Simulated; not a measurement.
# ZrRh3: stress in a strained cell

ZrRh3 is deformed so: zz strain of -1 %. What stress and forces result, by LAPW, PAW and all-electron datasets made for the crystal?

Method: DFT PBEsol, scalar-relativistic.

**1. The system as given**

The structure is cubic, space group Pm-3m (No. 221). The conventional cell has a = 3.920 Å, b = 3.920 Å, c = 3.920 Å, α = 90.00°, β = 90.00°, γ = 90.00°. Zr (site symmetry m-3m) has 12 Rh at 2.77 Å as nearest neighbours. Rh (site symmetry 4/mmm) has 4 Zr at 2.77 Å and 8 Rh at 2.77 Å as nearest neighbours.

Structure file:

```
CELL_PARAMETERS angstrom
3.92000 0.00000 0.00000
0.00000 3.92000 0.00000
0.00000 0.00000 3.92000
ATOMIC_POSITIONS crystal
Zr 0.00000 0.00000 0.00000
Rh 0.00000 0.50000 0.50000
Rh 0.50000 0.00000 0.50000
Rh 0.50000 0.50000 0.00000
```

Atoms are numbered in the order of the input: Zr1, Rh2, Rh3, Rh4.

**2. After the deformation**

Space group Pm-3m before, P4/mmm after.

**3. All-electron LAPW**

input.yaml

```yaml
crystal:
  lattice:
    - [3.92, 0.0, 0.0]
    - [0.0, 3.92, 0.0]
    - [0.0, 0.0, 3.8808]
  atoms:
    - { symbol: Zr, position: [0.0, 0.0, 0.0] }
    - { symbol: Rh, position: [0.0, 0.5, 0.5] }
    - { symbol: Rh, position: [0.5, 0.0, 0.5] }
    - { symbol: Rh, position: [0.5, 0.5, 0.0] }
kpoints:
  mp_grid: { grid: [9, 9, 9] }
  band_path:
    path:
      - [0.0, 0.0, 0.0]
      - [0.0, 0.5, 0.0]
      - [0.5, 0.5, 0.0]
      - [0.0, 0.0, 0.0]
      - [0.0, 0.0, 0.5]
      - [0.0, 0.5, 0.5]
      - [0.5, 0.5, 0.5]
      - [0.0, 0.0, 0.5]
      - [0.0, 0.5, 0.0]
    npoints: 5
scf:
  occupations: { method: fermi_dirac, width: 0.08 }
hamiltonian:
  xc: pbesol
  pseudopotentials: { kind: all_electron, lapw: { basis_error: 0.0005 } }
output:
  forces: true
  stress: true
  eigenvalues: true
```

Launch:

```sh
$ dft run input.yaml --threads 1 --pin off --max-ram 4096MiB --backend cpu --events-out ev --progress --plain --runs-dir out
```

The program printed:

```text
LAPW: plane waves up to 8.587 Å⁻¹, error target 5.0e-4 eV per atom; small_component_spin mean_spin; Zr in spheres of 1.379 Å, 30 of its electrons in bands, Dirac shells []; Rh in spheres of 1.379 Å, 27 of its electrons in bands, Dirac shells []
Engine: dft
Pseudopotentials: kind: all_electron
Pseudopotential: Zr, LAPW, valence charge 30, Koelling and Harmon's equation, gaussian nucleus
Pseudopotential: Rh, LAPW, valence charge 27, Koelling and Harmon's equation, gaussian nucleus
Functional definition: PBEsol
  exchange = pbesol_x
  correlation = pbesol_c
Crystal: 4 atoms, lattice volume = 59.634 Å³
Basis set: ecut = 280.9080996096864 eV, 619 PW (Γ), exchange–correlation at level 2
Bands: 67, of which v1, the nominal top of the filled ones, is band 56 counted from 1 (55 counted from 0)
Symmetry: 16 space group operations
Space group: P4/mmm (ITA 123), of the structure as read, at distance tolerance 3.9e-5 Å
k-points: 75 of 729
Non-local potential: Zr, projectors of the file, none
Non-local potential: Rh, projectors of the file, none
Initial density: superposition of atomic densities (chi_scale 0.1, normalization cell, long waves kept (reshape's long-wave potential 0.00 eV rms))
Initial wavefunctions: plane waves of lowest kinetic energy (no species holds an atomic orbital)
Functional: x = pbesol(κ = 0.804, μ = 0.12345679012345678), c = pbesol(β = 0.046)
iter 1 solved again at ethr=2.40e-3 eV; its pass at ethr=1.00e-1 eV (dr2=2.67e0 eV) is discarded
SCF iter   1: F=—  HF=-488246.738955 eV  |F-HF|=—  |Δ(HF+E_count)|=         —  Δρ=5.22e-2  dr2=2.67e0  ethr=2.40e-3  ⟨swp⟩=2.0  Hψ=31291  notcnv=0
preconditioner: auto → Kerker (q_TF=auto, 3.026 Å⁻¹)  [metal: Δε(μ)=0.024 eV  Ē_g=12.085 eV  σ=0.080 eV  W_gap=0.07  n_scr=26 (ndim 8)  ℏωp=29.2 eV  f_vac=0.000  D(μ)=3.00/eV (n_scr^D=26)]
SCF iter   2: F=—  HF=-488246.711832 eV  |F-HF|=—  |Δ(HF+E_count)|=   2.71e-2  Δρ=5.28e-2  dr2=3.59e0  ethr=2.40e-3  ⟨swp⟩=3.0  Hψ=14506  notcnv=0
iter 3 solved again at ethr=9.70e-5 eV; its pass at ethr=2.40e-3 eV (dr2=1.08e-1 eV) is discarded
SCF iter   3: F=—  HF=-488244.335451 eV  |F-HF|=—  |Δ(HF+E_count)|=    2.38e0  Δρ=1.28e-2  dr2=1.08e-1  ethr=9.70e-5  ⟨swp⟩=2.0  Hψ=24133  notcnv=0
SCF iter   4: F=—  HF=-488244.279506 eV  |F-HF|=—  |Δ(HF+E_count)|=         —  Δρ=4.27e-3  dr2=1.88e-2  ethr=9.70e-5  ⟨swp⟩=2.0  Hψ=15059  notcnv=0
the basis was enlarged: its passes take 1.5 MiB over the memory plan, 1 of 1 planned eigensolver slots
SCF iter   5: F=—  HF=-488244.276553 eV  |F-HF|=—  |Δ(HF+E_count)|=   2.95e-3  Δρ=5.64e-3  dr2=3.76e-2  ethr=1.69e-5  ⟨swp⟩=2.0  Hψ=14810  notcnv=0
SCF iter   6: F=—  HF=-488244.267021 eV  |F-HF|=—  |Δ(HF+E_count)|=   9.53e-3  Δρ=2.70e-3  dr2=5.45e-3  ethr=1.69e-5  ⟨swp⟩=2.0  Hψ=13286  notcnv=0
SCF iter   7: F=—  HF=-488244.266677 eV  |F-HF|=—  |Δ(HF+E_count)|=   3.44e-4  Δρ=1.45e-3  dr2=1.70e-3  ethr=4.91e-6  ⟨swp⟩=2.0  Hψ=14809  notcnv=0
SCF iter   8: F=—  HF=-488244.266562 eV  |F-HF|=—  |Δ(HF+E_count)|=   1.15e-4  Δρ=5.00e-4  dr2=2.83e-4  ethr=1.53e-6  ⟨swp⟩=2.0  Hψ=14813  notcnv=0
SCF iter   9: F=—  HF=-488244.266492 eV  |F-HF|=—  |Δ(HF+E_count)|=   7.05e-5  Δρ=1.34e-4  dr2=1.78e-5  ethr=2.55e-7  ⟨swp⟩=2.0  Hψ=14814  notcnv=0
SCF iter  10: F=—  HF=-488244.266489 eV  |F-HF|=—  |Δ(HF+E_count)|=   2.91e-6  Δρ=6.08e-5  dr2=5.82e-6  ethr=1.60e-8  ⟨swp⟩=2.0  Hψ=14814  notcnv=0
SCF iter  11: F=—  HF=-488244.266488 eV  |F-HF|=—  |Δ(HF+E_count)|=   1.14e-6  Δρ=2.15e-5  dr2=7.89e-7  ethr=5.24e-9  ⟨swp⟩=2.0  Hψ=14814  notcnv=0
SCF iter  12: F=-488244.266488 eV  HF=-488244.266488 eV  |F-HF|=2.56e-8  |Δ(HF+E_count)|=   1.85e-7  Δρ=1.02e-5  dr2=6.54e-8  ethr=7.11e-10  ⟨swp⟩=2.0  Hψ=14814  notcnv=0
SCF 1 converged in 12 iterations: F = -488244.266488 eV  dr2 = 6.54e-8
NSCF: frozen V_eff on 41 k-points
SCF converged after 12 iterations
Free energy (F): -488244.266488 eV
Harris-Foulkes:  -488244.266488 eV  (|F-HF|=2.56e-8)
Internal energy: -488244.195888 eV  (E = F + TS)
E sigma→0 (E₀):  -488244.231188 eV
Entropy (-TS):   -0.070599 eV (-17.650 meV/atom)
Fermi energy:    22.784065 eV
--- Per-component energies (eV) ---
  E_band       = -12340.897787
  E_kinetic    = 507712.908977
  E_xc         = -14204.597744
  E_electrostatic = -981752.507122  (all electrons and nuclei)
  E_smearing   = -0.070599  (= −TS)
  E_closure    = 0.000000  (closes the sum)
  E_atoms      = -488209.168287  (free atoms, spherical and without spin; not in F)
  Σ components = -488244.266488   (vs F -488244.266488, Δ=0.00e0)
  Basis errors (estimates in eV, not in F): energy 9.5e-5 per atom: plane waves 7.7e-5 (3.9e-5 summed), levels above the bands 2.1e-63, relativity 1.9e-8, radial functions 1.8e-5, core shells 1.5e-7; eigenvalues (radial functions only) 4.0e-7; not estimated: angular momenta, meshes, grids; target (lapw.basis_error) 5.0e-4; muffin-tin radii Zr 1.379 Å, Rh 1.379 Å
--- Forces (eV/Å), atoms counted from 1 ---
  atom   1  Zr    -0.00000000     0.00000000     0.00000000
  atom   2  Rh    -0.00000000    -0.00000000     0.00000000
  atom   3  Rh    -0.00000000     0.00000000     0.00000000
  atom   4  Rh     0.00000000     0.00000000     0.00000000
  max |Σ_I F_I| component: 3.55e-30 eV/Å
--- Stress (GPa, compression-positive) ---
       -0.867317       0.000000       0.000000
        0.000000      -0.867317       0.000000
        0.000000       0.000000       0.754165
  P = ⅓ Tr σ = -0.3268 GPa (-3.268 kbar)
--- Band table (eV; the first three rows and the last of 75) ---
  k-point 0: bands = ["-374.9025", "-288.0317", "-288.0310", "-288.0310", "-273.6056", "-273.6056", "-273.5972", "-273.5926", "-273.5926", "-273.5924", "-273.5924", "-273.5852", "-273.5852", "-273.5792", "-273.5792", "-273.5700", "-273.5320", "-273.5320", "-273.5249", "-145.4640", "-145.4631", "-145.4585", "-145.4585", "-145.4584", "-55.4074", "-55.3304", "-55.3215", "-25.4343", "-23.4832", "-23.4832", "-23.4826", "-23.2662", "-23.2608", "-23.2608", "-23.0927", "-23.0927", "-23.0884", "-3.5347", "-3.5347", "-3.5327", "15.7227", "17.2191", "17.2269", "17.5200", "17.7602", "17.7731", "17.7731", "20.6204", "20.6204", "20.7176", "22.4612", "22.5662", "23.4207", "23.8495", "23.9238", "23.9238", "26.5483", "26.5483", "26.6394", "26.6779", "26.7479", "28.1685", "28.2480", "28.2480", "34.4344", "34.4344", "34.5992"]
  k-point 1: bands = ["-374.9025", "-288.0317", "-288.0310", "-288.0310", "-273.6056", "-273.6056", "-273.5972", "-273.5926", "-273.5926", "-273.5924", "-273.5924", "-273.5852", "-273.5852", "-273.5792", "-273.5792", "-273.5700", "-273.5320", "-273.5320", "-273.5249", "-145.4640", "-145.4631", "-145.4585", "-145.4585", "-145.4584", "-55.4053", "-55.3304", "-55.3236", "-25.4376", "-23.4763", "-23.4763", "-23.4690", "-23.2669", "-23.2623", "-23.2623", "-23.0988", "-23.0982", "-23.0982", "-3.5491", "-3.5375", "-3.5375", "15.8943", "17.3335", "17.3535", "17.6217", "17.8277", "17.8844", "17.8844", "20.6107", "20.6929", "20.6929", "22.4509", "22.4806", "23.2989", "23.4628", "23.4628", "23.8499", "25.7106", "26.3525", "26.3525", "26.5057", "27.0672", "28.1393", "28.6899", "28.6899", "34.0813", "34.7245", "34.7245"]
  k-point 2: bands = ["-374.9025", "-288.0317", "-288.0310", "-288.0310", "-273.6056", "-273.6056", "-273.5972", "-273.5926", "-273.5926", "-273.5924", "-273.5924", "-273.5852", "-273.5852", "-273.5792", "-273.5792", "-273.5700", "-273.5320", "-273.5320", "-273.5249", "-145.4640", "-145.4631", "-145.4585", "-145.4585", "-145.4584", "-55.3993", "-55.3304", "-55.3295", "-25.4458", "-23.4574", "-23.4574", "-23.4307", "-23.2688", "-23.2672", "-23.2672", "-23.1289", "-23.1124", "-23.1124", "-3.5904", "-3.5446", "-3.5446", "16.3837", "17.6349", "17.7112", "17.9092", "18.0242", "18.2131", "18.2131", "20.3156", "20.8889", "20.8889", "22.1343", "22.5132", "22.5132", "22.5148", "22.9535", "23.8510", "24.3028", "25.7295", "25.7295", "26.1766", "26.8659", "28.0712", "29.8091", "29.8091", "33.3479", "35.1065", "35.1065"]
  k-point 74: bands = ["-374.9025", "-288.0317", "-288.0310", "-288.0310", "-273.6056", "-273.6056", "-273.5972", "-273.5926", "-273.5926", "-273.5924", "-273.5924", "-273.5852", "-273.5852", "-273.5792", "-273.5792", "-273.5700", "-273.5320", "-273.5320", "-273.5249", "-145.4640", "-145.4631", "-145.4585", "-145.4585", "-145.4584", "-55.3569", "-55.3552", "-55.3461", "-25.4280", "-23.5662", "-23.4643", "-23.4642", "-23.4615", "-23.1459", "-23.1306", "-23.1293", "-23.1004", "-23.0851", "-3.5972", "-3.5905", "-3.5883", "17.5131", "17.5661", "17.5667", "17.9565", "19.9834", "20.0286", "20.1286", "20.5957", "20.7184", "20.7698", "21.0244", "21.1431", "22.9964", "23.0166", "23.1002", "23.5000", "24.2271", "24.7656", "24.7694", "26.0626", "26.0936", "26.5791", "27.5895", "27.6312", "33.2971", "33.3575", "33.5439"]
```

Wall time 2.1 min (1 thread of Arm Neoverse V2, shared host); peak memory 0.95 GiB.

This run gives: pressure -0.33 GPa; no gap.

**4. PAW with frozen cores**

input.yaml

```yaml
crystal:
  lattice:
    - [3.92, 0.0, 0.0]
    - [0.0, 3.92, 0.0]
    - [0.0, 0.0, 3.8808]
  atoms:
    - { symbol: Zr, position: [0.0, 0.0, 0.0] }
    - { symbol: Rh, position: [0.0, 0.5, 0.5] }
    - { symbol: Rh, position: [0.5, 0.0, 0.5] }
    - { symbol: Rh, position: [0.5, 0.5, 0.0] }
kpoints:
  mp_grid: { grid: [9, 9, 9] }
scf:
  occupations: { method: fermi_dirac, width: 0.08 }
hamiltonian:
  xc: pbesol
  pseudopotentials: { kind: paw }
output:
  forces: true
  stress: true
  eigenvalues: true
  efg: { contact_densities: true }
```

Launch:

```sh
$ dft run input.yaml --threads 1 --pin off --max-ram 4096MiB --backend cpu --events-out ev --progress --plain --runs-dir out
```

The program printed:

```text
Zr, Rh: output.efg is read without spin–orbit coupling, which moves field gradients at and beside such atoms by some per cent and up to a factor of two; PAW files take it under magnetization.noncollinear and magnetization.spin_orbit
[... 1 set-up line as earlier in the session ...]
Pseudopotentials: kind: paw
Pseudopotential: Zr, paw, valence charge 12, recommended cutoff 420 eV (normal)
Pseudopotential: Rh, paw, valence charge 17, recommended cutoff 420 eV (normal)
[... 3 set-up lines as earlier in the session ...]
Crystal: 4 atoms, lattice volume = 59.634 Å³
Basis set: ecut = 420 eV, 1189 PW (Γ), exchange–correlation on 54×54×54 points (8 copies of the dense FFT grid, shifted against one another)
Bands: 38, of which v1, the nominal top of the filled ones, is band 32 counted from 1 (31 counted from 0)
[... 2 set-up lines as earlier in the session ...]
k-points: 75 of 729
Non-local potential: Zr, projectors of the file, l = 0: 3, l = 1: 2, l = 2: 2, l = 3: 2
Non-local potential: Rh, projectors of the file, l = 0: 3, l = 1: 2, l = 2: 2, l = 3: 1
PAW form: soft (Blöchl's): semilocal exchange-correlation on the pseudo side does not see the compensation charge
PAW frozen core: Zr, regenerated for the run's functional, and the local potential with it (the file was generated under x = pbe(κ = 0.804, μ = 0.2195149727645171), c = pbe(β = 0.06672455060314922))
PAW frozen core: Rh, regenerated for the run's functional, and the local potential with it (the file was generated under x = pbe(κ = 0.804, μ = 0.2195149727645171), c = pbe(β = 0.06672455060314922))
PAW one-centre angular grid: Zr, 590 points (default); XC on 64 Gauss nodes
PAW one-centre angular grid: Rh, 590 points (default); XC on 64 Gauss nodes
Initial density: superposition of atomic densities (neutral atoms: chi_scale 0, normalization atom), corrected by the library's trained network
Initial wavefunctions: pseudopotential atomic-orbital guess
[... 1 set-up line as earlier in the session ...]
SCF iter   1: F=—  HF=-23147.720560 eV  |F-HF|=—  |Δ(HF+E_count)|=         —  Δρ=1.43e-2  dr2=1.28e-1  ethr=1.77e-3  ⟨swp⟩=5.4  Hψ=9236  notcnv=0
preconditioner: auto → Kerker (q_TF=auto, 2.753 Å⁻¹)  [metal: Δε(μ)=0.029 eV  Ē_g=9.089 eV  σ=0.080 eV  W_gap=0.09  n_scr=18 (ndim 8)  ℏωp=29.2 eV  f_vac=0.000  D(μ)=3.29/eV (n_scr^D=26)]
SCF iter   2: F=—  HF=-23147.703708 eV  |F-HF|=—  |Δ(HF+E_count)|=   1.69e-2  Δρ=5.97e-3  dr2=2.28e-2  ethr=2.03e-4  ⟨swp⟩=1.3  Hψ=3478  notcnv=0  defer=7
SCF iter   3: F=—  HF=-23147.699569 eV  |F-HF|=—  |Δ(HF+E_count)|=   4.14e-3  Δρ=9.91e-4  dr2=4.13e-4  ethr=3.63e-5  ⟨swp⟩=2.0  Hψ=3473  notcnv=0  defer=7
SCF iter   4: F=—  HF=-23147.699518 eV  |F-HF|=—  |Δ(HF+E_count)|=   5.11e-5  Δρ=1.78e-4  dr2=2.75e-5  ethr=6.56e-7  ⟨swp⟩=2.4  Hψ=4833  notcnv=0  defer=7
SCF iter   5: F=—  HF=-23147.699515 eV  |F-HF|=—  |Δ(HF+E_count)|=   2.74e-6  Δρ=4.57e-5  dr2=7.28e-7  ethr=4.36e-8  ⟨swp⟩=1.7  Hψ=3338  notcnv=0  defer=7
SCF iter   6: F=-23147.699515 eV  HF=-23147.699515 eV  |F-HF|=2.11e-8  |Δ(HF+E_count)|=   1.29e-7  Δρ=9.38e-6  dr2=4.48e-8  ethr=1.59e-10  ⟨swp⟩=6.5  Hψ=11360  notcnv=0
SCF 1 converged in 6 iterations: F = -23147.699515 eV  dr2 = 4.48e-8
SCF converged after 6 iterations
Free energy (F): -23147.699515 eV
Harris-Foulkes:  -23147.699515 eV  (|F-HF|=2.11e-8)
Internal energy: -23147.628935 eV  (E = F + TS)
E sigma→0 (E₀):  -23147.664225 eV
Entropy (-TS):   -0.070580 eV (-17.645 meV/atom)
Fermi energy:    20.579716 eV
--- Per-component energies (eV) ---
  E_band       = -339.942514
  E_kinetic    = 2060.304014
  E_local      = -5576.310355  (includes V_loc(G=0)·N_el)
  E_nonlocal   = 1151.216960
  E_hartree    = 1975.864420
  E_xc         = -825.485666
  E_vxc        = -1028.452867  (∫ρ·V_xc dr)
  E_paw        = -13472.576544  (= ΣΔE_a)
  E_vpaw       = -898.418863  (= ΣTr[D̂ρ^β])
  E_aug_tail   = 0.002568  (compensation charges beyond the density's cutoff)
  E_ewald      = -8461.638651
  E_core_change = 0.994320  (= ΣΔE_core)
  E_smearing   = -0.070580  (= −TS)
  E_closure    = -0.000000  (closes the sum)
  Σ components = -23147.699515   (vs F -23147.699515, Δ=0.00e0)
--- Forces (eV/Å), atoms counted from 1 ---
  atom   1  Zr     0.00000000    -0.00000000     0.00000000
  atom   2  Rh     0.00000000    -0.00000000     0.00000000
  atom   3  Rh     0.00000000     0.00000000     0.00000000
  atom   4  Rh    -0.00000000    -0.00000000     0.00000000
  max |Σ_I F_I| component: 6.94e-29 eV/Å
--- Stress (GPa, compression-positive) ---
       -0.871000       0.000000       0.000000
        0.000000      -0.871000       0.000000
        0.000000       0.000000       0.752014
  P = ⅓ Tr σ = -0.3300 GPa (-3.300 kbar)
--- PAW observables at the nuclei: V_zz in 10²¹ V/m², potentials from the cell's mean, atoms counted from 1 ---
  atom   1  Zr V_zz =    +0.072056   η = 0.0000   by run symmetry: allowed
            electrostatic potential = -5935.911419 V   contact ρ = 489731.927762 e/Å³
  atom   2  Rh V_zz =    -4.166663   η = 0.0530   by run symmetry: allowed
            electrostatic potential = -7028.405741 V   contact ρ = 788687.523854 e/Å³
  atom   3  Rh V_zz =    -4.166663   η = 0.0530   by run symmetry: allowed
            electrostatic potential = -7028.405741 V   contact ρ = 788687.523854 e/Å³
  atom   4  Rh V_zz =    -3.754073   η = 0.0000   by run symmetry: allowed
            electrostatic potential = -7028.413581 V   contact ρ = 788687.280733 e/Å³
--- Band table (eV; the first three rows and the last of 75) ---
  k-point 0: bands = ["-57.6120", "-57.5352", "-57.5262", "-27.6414", "-25.6926", "-25.6926", "-25.6921", "-25.4772", "-25.4719", "-25.4719", "-25.3021", "-25.3021", "-25.2978", "-5.7401", "-5.7401", "-5.7380", "13.5162", "15.0143", "15.0222", "15.3172", "15.5565", "15.5694", "15.5694", "18.4151", "18.4151", "18.5122", "20.2559", "20.3609", "21.2139", "21.6440", "21.7183", "21.7183", "24.3463", "24.3463", "24.4317", "24.4702", "24.5459", "25.9601"]
  k-point 1: bands = ["-57.6099", "-57.5351", "-57.5283", "-27.6446", "-25.6857", "-25.6857", "-25.6785", "-25.4779", "-25.4733", "-25.4733", "-25.3082", "-25.3075", "-25.3075", "-5.7546", "-5.7429", "-5.7429", "13.6880", "15.1288", "15.1489", "15.4189", "15.6241", "15.6808", "15.6808", "18.4056", "18.4876", "18.4876", "20.2458", "20.2754", "21.0924", "21.2581", "21.2581", "21.6445", "23.5069", "24.1485", "24.1485", "24.2983", "24.8618", "25.9311"]
  k-point 2: bands = ["-57.6039", "-57.5351", "-57.5342", "-27.6528", "-25.6669", "-25.6669", "-25.6403", "-25.4798", "-25.4782", "-25.4782", "-25.3382", "-25.3217", "-25.3217", "-5.7963", "-5.7502", "-5.7502", "14.1781", "15.4305", "15.5069", "15.7065", "15.8210", "16.0097", "16.0097", "18.1112", "18.6839", "18.6839", "19.9298", "20.3095", "20.3095", "20.3099", "20.7475", "21.6455", "22.1000", "23.5245", "23.5245", "23.9696", "24.6608", "25.8636"]
  k-point 74: bands = ["-57.5616", "-57.5599", "-57.5507", "-27.6349", "-25.7737", "-25.6751", "-25.6749", "-25.6722", "-25.3572", "-25.3417", "-25.3405", "-25.3084", "-25.2932", "-5.8028", "-5.7961", "-5.7939", "15.3092", "15.3622", "15.3629", "15.7524", "17.7785", "17.8236", "17.9236", "18.3910", "18.5135", "18.5648", "18.8187", "18.9374", "20.7914", "20.8116", "20.8977", "21.2939", "22.0238", "22.5614", "22.5652", "23.8558", "23.8868", "24.3731"]
```

Wall time 7.9 s (1 thread of Arm Neoverse V2, shared host); peak memory 0.46 GiB.

This run gives: pressure -0.33 GPa; no gap; Vzz Zr1 0.07 (η = 0.00), Rh2 -4.17 (η = 0.05), Rh4 -3.75 (η = 0.00) (10²¹ V/m²).

(Part 1 of 2 ends here.)
